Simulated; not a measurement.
**Ge₂H₃ (quartet): correlated methods under varied settings**

Aim: run Ge₂H₃ (quartet) at one geometry under a spread of methods and options, and see what each costs and gives.

Computed with an electronic-structure code, Gaussian basis. Level: the settings change from run to run.

19 further runs of the same task are left out: 6 that didn't finish, 13 set aside as unsound or not needed.

### 1 What is computed

The geometry is a PBE0/def2-TZVP stationary point (not a proven minimum) of the parent state, kept for this charge and spin. No spin-orbit coupling is included. The filled d shell of Ge may be among the frozen orbitals whatever the setting's name suggests; the logs give the count.

5 atoms, charge 0, spin multiplicity 4.

Atoms are counted from 1 here; the program's logs count them from 0.

Bond lengths: Ge1–Ge2 2.489 Å, Ge1–H3 1.550 Å, Ge1–H4 1.544 Å, Ge1–H5 1.544 Å. Angles: Ge2–Ge1–H3 104.2°, Ge2–Ge1–H4 115.6°, Ge2–Ge1–H5 115.6°, H3–Ge1–H4 106.7°, H3–Ge1–H5 106.7°, H4–Ge1–H5 107.3°.

### 2 HF/cc-pVDZ

Input file in.yaml:

```yaml
crystal:
  periodic: [false, false, false]
  atoms:
    - {symbol: Ge, position_ang: [-0.001989, 0.000001, 1.207499]}
    - {symbol: Ge, position_ang: [-0.001381, -0.000001, -1.281547]}
    - {symbol: H, position_ang: [1.500233, -0.000013, 1.588157]}
    - {symbol: H, position_ang: [-0.628647, 1.243483, 1.874144]}
    - {symbol: H, position_ang: [-0.628670, -1.243469, 1.874145]}
basis:
  gaussian: {orbitals: cc-pVDZ}
magnetization: {spin_polarized: false, initial_magnetization: 3}
hamiltonian: {xc: hf, pseudopotentials: {relativity: scalar}}
output: {orbitals: {seedname: orbitals}}
```

Run with:

```
> dft run in.yaml --threads 1 --pin off --events-out ev --progress --plain --max-ram 2393MiB
```

Output:

```text
Functional definition: HF
  name "HF"
  cite "Fock, Z. Phys. 61, 126 (1930) doi:10.1007/BF01340294"
  parent pbe
  exchange = exact_x
  correlation = 0
783 factors; integrals over basis functions are off by at most 9.9e-4 eV
mean field evaluation 1: about -113921.5092 eV, gradient 9.6e0 eV
mean field evaluation 2: about -113921.5109 eV, gradient 9.6e0 eV
mean field evaluation 4: about -113922.4764 eV, gradient 1.1e0 eV
mean field evaluation 8: about -113922.5199 eV, gradient 1.9e-1 eV
mean field -113922.52186083 eV, -4186.5754589269 hartree, gradient 1.2e-5 eV, S^2 3.750000; 0 other end points of the search recorded, 0 dependent functions left out
reference -113922.52186083 eV, -4186.5754589269 hartree; 35, 32 occupied and 34, 37 virtual orbitals, 783 factors
Total energy: -113922.52186083 eV, -4186.5754589269 hartree
Relativity: scalar
```

Wall time 2 s (1 thread of Arm Neoverse V1, shared host).

### 3 CCSD(T) on ROHF/6-31G

in.yaml: that of step 2 with these lines changed.

```diff
@@ -9,5 +9,4 @@
 basis:
-  gaussian: {orbitals: cc-pVDZ}
+  gaussian: {orbitals: 6-31G}
 magnetization: {spin_polarized: false, initial_magnetization: 3}
-hamiltonian: {xc: hf, pseudopotentials: {relativity: scalar}}
-output: {orbitals: {seedname: orbitals}}
+correlation: {method: ccsd_t, electrons: outside_noble_gas, diis_vectors: 2}
```

Launched as before.

Output (excerpt; [...] marks lines left out):

```text
Functional definition: HF
  name "HF"
  cite "Fock, Z. Phys. 61, 126 (1930) doi:10.1007/BF01340294"
  parent pbe
[...]
596 factors; integrals over basis functions are off by at most 4.8e-4 eV
[...]
mean field -112974.04332600 eV, -4151.7195156737 hartree, gradient 3.1e-6 eV, S^2 3.750000; 0 other end points of the search recorded, 0 dependent functions left out
[...]
28 core orbitals not correlated: weight in the atoms' cores, before any rotation towards them, 0.998 or more for the frozen orbitals, at most 0.001 for the correlated occupied ones
reference -112974.04332600 eV, -4151.7195156737 hartree; 7, 4 occupied and 29, 32 virtual orbitals, 596 factors
second order -2.02403016 eV of doubles, -0.02034411 eV of singles
cycle   1  -2.52296465 eV  change   -4.8e-1 eV  update   6.4e-2
[...]
cycle  10  -2.77824538 eV  change   -6.5e-6 eV  update   8.8e-6
perturbative correction -0.05050759 eV, -0.0018561196 hartree
Total energy: -112976.87207897 eV, -4151.8234704277 hartree
```

Wall time 2.5 s (1 thread of Arm Neoverse V1, shared host).

From the report: correlation -2.8288 eV; T1 0.016; largest double amplitude 0.06.

### 4 BCCD(T) on ROHF/6-31G

in.yaml: that of step 3 with these lines changed.

```diff
@@ -11,2 +11,3 @@
 magnetization: {spin_polarized: false, initial_magnetization: 3}
-correlation: {method: ccsd_t, electrons: outside_noble_gas, diis_vectors: 2}
+correlation: {method: bccd_t, electrons: outside_noble_gas, diis_vectors: 12}
+accuracy: high
```

Same command.

Output (excerpt; [...] marks lines left out):

```text
Functional definition: HF
  name "HF"
  cite "Fock, Z. Phys. 61, 126 (1930) doi:10.1007/BF01340294"
  parent pbe
[...]
1094 factors; integrals over basis functions are off by at most 1.1e-8 eV
[...]
mean field -112974.04415916 eV, -4151.7195462915 hartree, gradient 7.5e-8 eV, S^2 3.750000; 0 other end points of the search recorded, 0 dependent functions left out
[...]
28 core orbitals not correlated: weight in the atoms' cores, before any rotation towards them, 0.998 or more for the frozen orbitals, at most 0.001 for the correlated occupied ones
reference -112974.04415916 eV, -4151.7195462915 hartree; 7, 4 occupied and 29, 32 virtual orbitals, 1094 factors
second order -2.02409629 eV of doubles, -0.02035140 eV of singles
cycle   1  -2.53181480 eV  change   -4.9e-1 eV  update   6.4e-2
[...]
cycle  21  -2.77665851 eV  change  -3.7e-10 eV  update  8.4e-10
perturbative correction -0.05223194 eV, -0.0019194886 hartree
Total energy: -112976.87304961 eV, -4151.8235060982 hartree
```

It took 5.5 s on 1 thread of Arm Neoverse V1, shared host.

From the report: correlation -2.8289 eV; largest double amplitude 0.05.

### 5 MP2 on ROHF/cc-pVDZ

in.yaml: that of step 4 with these lines changed.

```diff
@@ -9,5 +9,4 @@
 basis:
-  gaussian: {orbitals: 6-31G}
+  gaussian: {orbitals: cc-pVDZ}
 magnetization: {spin_polarized: false, initial_magnetization: 3}
-correlation: {method: bccd_t, electrons: outside_noble_gas, diis_vectors: 12}
-accuracy: high
+correlation: {method: mp2, electrons: outside_noble_gas}
```

Launched as before.

Output:

```text
Functional definition: HF
  name "HF"
  cite "Fock, Z. Phys. 61, 126 (1930) doi:10.1007/BF01340294"
  parent pbe
  exchange = exact_x
  correlation = 0
784 factors; integrals over basis functions are off by at most 9.9e-4 eV
mean field evaluation 1: about -112990.0313 eV, gradient 9.7e0 eV
mean field evaluation 2: about -112990.0341 eV, gradient 9.7e0 eV
mean field evaluation 4: about -112991.0259 eV, gradient 1.1e0 eV
mean field evaluation 8: about -112991.0809 eV, gradient 1.9e-1 eV
mean field -112991.08243673 eV, -4152.3456914433 hartree, gradient 8.1e-6 eV, S^2 3.750000; 0 other end points of the search recorded, 0 dependent functions left out
mean field evaluation 16: about -112990.9296 eV, gradient 2.8e0 eV
28 core orbitals not correlated: weight in the atoms' cores, before any rotation towards them, 0.999 or more for the frozen orbitals, at most 0.000 for the correlated occupied ones
reference -112991.08243673 eV, -4152.3456914433 hartree; 7, 4 occupied and 34, 37 virtual orbitals, 784 factors
second order -3.94357598 eV of doubles, -0.02603954 eV of singles
Total energy: -112995.05205225 eV, -4152.4915721229 hartree
```

Wall time 2.8 s (1 thread of Arm Neoverse V1, shared host).

### 6 CCSD on UHF/cc-pVDZ

in.yaml: that of step 5 with these lines changed.

```diff
@@ -10,3 +10,3 @@
   gaussian: {orbitals: cc-pVDZ}
-magnetization: {spin_polarized: false, initial_magnetization: 3}
-correlation: {method: mp2, electrons: outside_noble_gas}
+magnetization: {spin_polarized: true, initial_magnetization: 3}
+correlation: {method: ccsd, electrons: outside_noble_gas}
```

Same command.

Output (excerpt; [...] marks lines left out):

```text
Functional definition: HF
  name "HF"
  cite "Fock, Z. Phys. 61, 126 (1930) doi:10.1007/BF01340294"
  parent pbe
[...]
784 factors; integrals over basis functions are off by at most 9.9e-4 eV
[...]
mean field -112991.15147246 eV, -4152.3482284598 hartree, gradient 2.1e-6 eV, S^2 3.757356; 0 other end points of the search recorded, 0 dependent functions left out
28 core orbitals not correlated: weight in the atoms' cores, before any rotation towards them, 0.999 or more for the frozen orbitals, at most 0.000 for the correlated occupied ones
reference -112991.15147246 eV, -4152.3482284598 hartree; 7, 4 occupied and 34, 37 virtual orbitals, 784 factors
second order -3.90968228 eV of doubles, -0.00000000 eV of singles
cycle   1  -4.63191643 eV  change   -7.2e-1 eV  update   7.0e-2
[...]
cycle  10  -4.92393843 eV  change   -9.5e-6 eV  update   9.4e-6
Total energy: -112996.07541089 eV, -4152.5291798594 hartree
```

Run time: 2.9 s. Hardware: 1 thread of Arm Neoverse V1, shared host.

From the report: ⟨S²⟩ of the determinant 3.757 (pure quartet: 3.75); correlation -4.9239 eV; T1 0.020; largest double amplitude 0.04.

### 7 HF/6-31G

in.yaml: that of step 6 with these lines changed.

```diff
@@ -9,4 +9,5 @@
 basis:
-  gaussian: {orbitals: cc-pVDZ}
-magnetization: {spin_polarized: true, initial_magnetization: 3}
-correlation: {method: ccsd, electrons: outside_noble_gas}
+  gaussian: {orbitals: 6-31G}
+magnetization: {spin_polarized: false, initial_magnetization: 3}
+hamiltonian: {xc: hf}
+output: {orbitals: {seedname: orbitals}}
```

The command is unchanged.

Output:

```text
Functional definition: HF
  name "HF"
  cite "Fock, Z. Phys. 61, 126 (1930) doi:10.1007/BF01340294"
  parent pbe
  exchange = exact_x
  correlation = 0
596 factors; integrals over basis functions are off by at most 4.8e-4 eV
mean field evaluation 1: about -112972.9630 eV, gradient 9.7e0 eV
mean field evaluation 2: about -112973.0015 eV, gradient 9.7e0 eV
mean field evaluation 4: about -112973.9678 eV, gradient 1.9e0 eV
mean field evaluation 8: about -112974.0341 eV, gradient 4.0e-1 eV
mean field evaluation 16: about -112974.0433 eV, gradient 2.1e-5 eV
mean field -112974.04332600 eV, -4151.7195156737 hartree, gradient 2.1e-5 eV, S^2 3.750000; 0 other end points of the search recorded, 0 dependent functions left out
reference -112974.04332600 eV, -4151.7195156737 hartree; 35, 32 occupied and 29, 32 virtual orbitals, 596 factors
Total energy: -112974.04332600 eV, -4151.7195156737 hartree
```

Run time: 1.2 s. Hardware: 1 thread of Arm Neoverse V1, shared host.

### 8 CISD/def2-mTZVP

in.yaml: that of step 7 with these lines changed.

```diff
@@ -9,5 +9,4 @@
 basis:
-  gaussian: {orbitals: 6-31G}
+  gaussian: {orbitals: def2-mTZVP}
 magnetization: {spin_polarized: false, initial_magnetization: 3}
-hamiltonian: {xc: hf}
-output: {orbitals: {seedname: orbitals}}
+correlation: {active_space: {ras: {orbitals: [4, 3, 46], electrons: 11, max_holes: 2, max_particles: 2}, fixed_orbitals: true}}
```

Launched as before.

Output:

```text
Functional definition: HF
  name "HF"
  cite "Fock, Z. Phys. 61, 126 (1930) doi:10.1007/BF01340294"
  parent pbe
  exchange = exact_x
  correlation = 0
787 factors; integrals over basis functions are off by at most 6.6e-4 eV
mean field evaluation 1: about -112991.4273 eV, gradient 1.1e1 eV
mean field evaluation 2: about -112991.4273 eV, gradient 1.1e1 eV
mean field evaluation 4: about -112992.4731 eV, gradient 2.4e0 eV
mean field evaluation 8: about -112992.5493 eV, gradient 7.9e-2 eV
mean field -112992.54937085 eV, -4152.3996002779 hartree, gradient 1.5e-6 eV, S^2 3.750000; 0 other end points of the search recorded, 0 dependent functions left out
reference -112992.54937085 eV, -4152.3996002779 hartree; 35, 32 occupied and 46, 49 virtual orbitals, 787 factors
state -112996.70018636 eV, -4152.5521399344 hartree
Total energy: -112996.70018636 eV, -4152.5521399344 hartree
```

Run time: 22 s. Hardware: 1 thread of Arm Neoverse V1, shared host.

From the report: 226,695 determinants.

### 9 NEVPT2(13,9)/STO-3G

in.yaml: that of step 8 with these lines changed.

```diff
@@ -9,4 +9,6 @@
 basis:
-  gaussian: {orbitals: def2-mTZVP}
+  gaussian: {orbitals: STO-3G}
 magnetization: {spin_polarized: false, initial_magnetization: 3}
-correlation: {active_space: {ras: {orbitals: [4, 3, 46], electrons: 11, max_holes: 2, max_particles: 2}, fixed_orbitals: true}}
+correlation: {method: sc_nevpt2, electrons: valence, active_space: {window: {electrons: 13, orbitals: 9}}}
+accuracy: high
+output: {forces: true}
```

Same command.

Output (excerpt; [...] marks lines left out):

```text
Functional definition: HF
  name "HF"
  cite "Fock, Z. Phys. 61, 126 (1930) doi:10.1007/BF01340294"
  parent pbe
[...]
523 factors; integrals over basis functions are off by at most 6.4e-9 eV
[...]
mean field -111706.94903609 eV, -4105.1546593868 hartree, gradient 2.2e-8 eV, S^2 3.750000; 0 other end points of the search recorded, 0 dependent functions left out
reference -111706.94903609 eV, -4105.1546593868 hartree; 35, 32 occupied and 4, 7 virtual orbitals, 523 factors
state -111707.40126070 eV, -4105.1712783345 hartree
state -111707.40126070 eV, -4105.1712783345 hartree; corrected -111708.20070898 eV, -4105.2006575171 hartree
WARN: 1 active orbitals are nearly empty or full. The corrections depend on them more than the energy does, and are more stable in an active space without them
[...]
WARN: the results are in doubt because the forces break the atoms' symmetry
WARN: the results are in doubt because close orbitals or states may skew the forces
Total energy: -111708.20070898 eV, -4105.2006575171 hartree
Atom 0 at    -0.001989     0.000001     1.207499 Å, force     0.996053     0.360445     0.147106 eV/Å
Atom 1 at    -0.001381    -0.000001    -1.281547 Å, force    -0.239998     0.012056     2.101379 eV/Å
Atom 2 at     1.500233    -0.000013     1.588157 Å, force    -1.926564     0.001442    -0.359819 eV/Å
Atom 3 at    -0.628647     1.243483     1.874144 Å, force     0.680330    -1.504846    -1.056412 eV/Å
Atom 4 at    -0.628670    -1.243469     1.874145 Å, force     0.490179     1.130903    -0.832254 eV/Å
Dipole moment:    -0.037867    -0.003501    -0.135042 e Å
In doubt: the forces break the atoms' symmetry
In doubt: close orbitals or states may skew the forces
```

It took 12 s on 1 thread of Arm Neoverse V1, shared host.

From the report: 1,134 determinants; active occupations 2.00, 2.00, 2.00, 2.00, 1.98, 1.00, 1.00, 1.00, 0.03. The program marks this result as in doubt; its last lines say why.

### 10 HF/cc-pVDZ

in.yaml: that of step 9 with these lines changed.

```diff
@@ -9,6 +9,6 @@
 basis:
-  gaussian: {orbitals: STO-3G}
+  gaussian: {orbitals: cc-pVDZ}
 magnetization: {spin_polarized: false, initial_magnetization: 3}
-correlation: {method: sc_nevpt2, electrons: valence, active_space: {window: {electrons: 13, orbitals: 9}}}
+hamiltonian: {xc: hf}
 accuracy: high
-output: {forces: true}
+output: {orbitals: {seedname: orbitals}}
```

Same command.

Output:

```text
Functional definition: HF
  name "HF"
  cite "Fock, Z. Phys. 61, 126 (1930) doi:10.1007/BF01340294"
  parent pbe
  exchange = exact_x
  correlation = 0
1485 factors; integrals over basis functions are off by at most 4.7e-9 eV
mean field evaluation 1: about -112990.0215 eV, gradient 9.7e0 eV
mean field evaluation 2: about -112990.0329 eV, gradient 9.7e0 eV
mean field evaluation 4: about -112991.0256 eV, gradient 1.1e0 eV
mean field evaluation 8: about -112991.0809 eV, gradient 2.0e-1 eV
mean field evaluation 16: about -112991.0826 eV, gradient 5.0e-8 eV
mean field -112991.08257474 eV, -4152.3456965151 hartree, gradient 5.0e-8 eV, S^2 3.750000; 0 other end points of the search recorded, 0 dependent functions left out
reference -112991.08257474 eV, -4152.3456965151 hartree; 35, 32 occupied and 34, 37 virtual orbitals, 1485 factors
Total energy: -112991.08257474 eV, -4152.3456965151 hartree
```

Wall time 3.6 s (1 thread of Arm Neoverse V1, shared host).

### 11 The runs in one table

Where basis and cores are those of an earlier UCCSDT(Q)/cc-pVDZ run (-112996.2370 eV), and the state is the same kind, the miss against it is given. † marks a result that the program doubts.

```
                      level         correlated  functions   energy (eV)  from UCCSDT(Q) (meV)   time
HF/cc-pVDZ (relativity set)                            69  -113922.5219                          2 s
      CCSD(T) on ROHF/6-31G  outside noble gas         64  -112976.8721                        2.5 s
      BCCD(T) on ROHF/6-31G  outside noble gas         64  -112976.8730                        5.5 s
        MP2 on ROHF/cc-pVDZ  outside noble gas         69  -112995.0521                1184.9  2.8 s
        CCSD on UHF/cc-pVDZ  outside noble gas         69  -112996.0754                 161.6  2.9 s
                   HF/6-31G                            64  -112974.0433                        1.2 s
            CISD/def2-mTZVP  outside noble gas         81  -112996.7002                         22 s
      NEVPT2(13,9)/STO-3G †            valence         39  -111708.2007                         12 s
                 HF/cc-pVDZ                            69  -112991.0826                5154.4  3.6 s
```

### 12 Outcome

| quantity | value |
| --- | --- |
| runs | 9 |
| quickest | HF/6-31G, 1.2 s |
| slowest | CISD/def2-mTZVP, 22 s |

Total energies in different bases, with other cores or another treatment of relativity can't be set against each other. CISD/def2-mTZVP took 18 times as long as HF/6-31G; the jobs differ in more than the method. Among the correlated runs with a miss given, it spans +162 to +1185 meV. Hartree-Fock, CASSCF and CASCI lack dynamic correlation by design.
